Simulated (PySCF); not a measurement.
**M06-2X/def2-TZVPPD run of H2Se (hydrogen selenide)**

Aim: the vertical ionisation energy of H2Se (hydrogen selenide) at M06-2X/def2-TZVPPD, from 2 runs. 

Program for the calculation: PySCF 2.14.0.

1 further run of the same task is left out (set aside as unsound or not needed).

**The experiment to reproduce.**

NIST CCCBDB quotes, for the gas: dipole moment 0.63 D.

The runs below are set against these values where they give the same quantity.

## (1) Starting point

H2Se: 3 atoms, total charge 0, spin state singlet. As SMILES, `[SeH2]`. The coordinates come from a PBE0-D4/def2-TZVP relaxation.

Bond lengths: Se1–H2 1.467 Å, Se1–H3 1.467 Å. Angles: H2–Se1–H3 91.2°.

## (2) The energy at M06-2X/def2-TZVPPD

run.py

```python
from pyscf import gto, dft

system = gto.M(
    atom='''
Se     1.059494    -0.519108     0.529482
H      0.085850     2.063354     0.271894
H     -1.145344    -1.544265    -0.801357
''',
    basis='def2-tzvppd',
    verbose=3,
    max_memory=1860,
    unit='bohr',
)

mf = dft.RKS(system, xc='m06-2x')
mf.grids.level = 5
mf.conv_tol = 1e-10
mf.kernel()
if not mf.converged:
    mf = mf.newton().run(mf.mo_coeff, mf.mo_occ)

etot = mf.e_tot
print('E(%s) = %.9f' % ('M06-2X', etot))
```

The run is started by

```
$ OMP_NUM_THREADS=1 python run.py
```

Log:

```text
converged SCF energy = -2402.76710012165
E(M06-2X) = -2402.767100122
```

It took 13 s on 1 thread of Arm Neoverse V1, shared host; peak memory 0.48 GiB.

## (3) The doublet cation at the same level

run.py

```python
from pyscf import gto, dft

molecule = gto.M(
    atom='''
Se     0.560660    -0.274700     0.280190
H      0.045430     1.091880     0.143880
H     -0.606090    -0.817190    -0.424060
''',
    verbose=4,
    basis='def2-tzvppd',
    max_memory=1860,
    charge=1,
    spin=1,
)

ks = dft.UKS(molecule, xc='m06-2x')
ks.conv_tol = 1e-10
ks.grids.level = 5
ks.kernel()
if not ks.converged:
    ks = ks.newton().run(ks.mo_coeff, ks.mo_occ)

energy = ks.e_tot
print('E = %.10f Eh' % energy)
```

The run is started by

```
$ OMP_NUM_THREADS=1 python run.py
```

Log:

```text
PySCF version 2.14.0

[INPUT] num. atoms = 3
[INPUT] num. electrons = 35
[INPUT] charge = 1
[INPUT] spin (= nelec alpha-beta = 2S) = 1
[INPUT] symmetry False subgroup None
[INPUT] Mole.unit = angstrom
[INPUT] Symbol           X                Y                Z      unit          X                Y                Z       unit  Magmom
[INPUT]  1 Se     0.560660000000  -0.274700000000   0.280190000000 AA    1.059493848999  -0.519107766418   0.529482362842 Bohr   0.0
[INPUT]  2 H      0.045430000000   1.091880000000   0.143880000000 AA    0.085850257839   2.063354160890   0.271893794802 Bohr   0.0
[INPUT]  3 H     -0.606090000000  -0.817190000000  -0.424060000000 AA   -1.145344106838  -1.544265291733  -0.801357260383 Bohr   0.0

nuclear repulsion = 24.7844452226509
number of shells = 33
number of NR pGTOs = 150
number of NR cGTOs = 91
basis = def2-tzvppd
ecp = {}

******** <class 'pyscf.dft.uks.UKS'> ********
method = UKS
initial guess = minao
damping factor = 0
level_shift factor = 0
DIIS = <class 'pyscf.scf.diis.CDIIS'>
diis_start_cycle = 1
diis_space = 8
diis_damp = 0
SCF conv_tol = 1e-10
SCF conv_tol_grad = None
SCF max_cycles = 50
direct_scf = True
direct_scf_tol = 1e-13
number electrons alpha = 18  beta = 17
XC library pyscf.dft.libxc version 7.0.0
    S. Lehtola, C. Steigemann, M. J.T. Oliveira, and M. A.L. Marques.,  SoftwareX 7, 1–5 (2018)
XC functionals = m06-2x
    Y. Zhao and D. G. Truhlar.,  Theor. Chem. Acc. 120, 215 (2008)
    Y. Zhao and D. G. Truhlar.,  Theor. Chem. Acc. 120, 215 (2008)
radial grids:
    Treutler-Ahlrichs [JCP 102, 346 (1995); DOI:10.1063/1.469408] (M4) radial grids

becke partition: Becke, JCP 88, 2547 (1988); DOI:10.1063/1.454033
pruning grids: <function nwchem_prune>
grids dens level: 5
symmetrized grids: False
atomic radii adjust function: <function treutler_atomic_radii_adjust>
small_rho_cutoff = 0
Set gradient conv threshold to 1e-05
tot grids = 91816
init E= -2401.77457944474
[... the frontier-level lines of each cycle are left out ...]


cycle= 1 E= -2402.3708354197  delta_E= -0.596  |g|= 0.254  |ddm|= 0.97
cycle= 2 E= -2402.40205705357  delta_E= -0.0312  |g|= 0.185  |ddm|= 0.359
cycle= 3 E= -2402.40848760292  delta_E= -0.00643  |g|= 0.0194  |ddm|= 0.121
cycle= 4 E= -2402.40871583934  delta_E= -0.000228  |g|= 0.00523  |ddm|= 0.0324
cycle= 5 E= -2402.40874474463  delta_E= -2.89e-05  |g|= 0.0017  |ddm|= 0.00818
cycle= 6 E= -2402.40874875242  delta_E= -4.01e-06  |g|= 0.000722  |ddm|= 0.00306
cycle= 7 E= -2402.40874958156  delta_E= -8.29e-07  |g|= 0.000237  |ddm|= 0.00136
cycle= 8 E= -2402.40874970416  delta_E= -1.23e-07  |g|= 4.55e-05  |ddm|= 0.000638
cycle= 9 E= -2402.40874970844  delta_E= -4.28e-09  |g|= 4.81e-06  |ddm|= 0.000134
cycle= 10 E= -2402.40874970848  delta_E= -4.68e-11  |g|= 8.4e-07  |ddm|= 1.16e-05
Extra cycle  E= -2402.40874970847  delta_E= 1.5e-11  |g|= 2.96e-07  |ddm|= 1.52e-06
converged SCF energy = -2402.40874970847  <S^2> = 0.75554552  2S+1 = 2.0055378
E = -2402.4087497085 Eh
```

Wall time 27 s (1 thread of Arm Neoverse V1, shared host); peak memory 0.48 GiB.

## (4) Outcome

Level: M06-2X/def2-TZVPPD.

| quantity | value |
| --- | --- |
| singlet H2Se: total energy | -2402.76710 Eh |
| singlet H2Se: dipole moment | 0.74 D |
| singlet H2Se: HOMO energy | -8.28 eV |
| singlet H2Se: LUMO energy | 0.29 eV |
| singlet H2Se: HOMO–LUMO gap | 8.57 eV |
| doublet cation: total energy | -2402.40875 Eh |
| doublet cation: HOMO energy (highest over α and β) | -17.97 eV |
| doublet cation: LUMO energy (lowest over α and β) | -11.25 eV |
| doublet cation: ⟨S²⟩ | 0.756 |
| vertical ionisation energy (to the doublet cation) | 9.751 eV |

**Reading.** The vertical ionisation energy comes to 9.75 eV (941 kJ/mol). The negative HOMO energy of the first species, 8.28 eV, lies 1.47 eV below that difference. Mulliken charges (singlet H2Se) run from -0.19 on Se1 to +0.09 on H2; in a basis this large or diffuse they mean little. At M06-2X/def2-TZVPPD: The measured dipole moment is 0.63 D (NIST CCCBDB); the computed value is 0.11 D (17 %) too high. Mulliken charges (doublet cation) run from +0.25 on H2 to +0.50 on Se1; in a basis this large or diffuse they mean little.
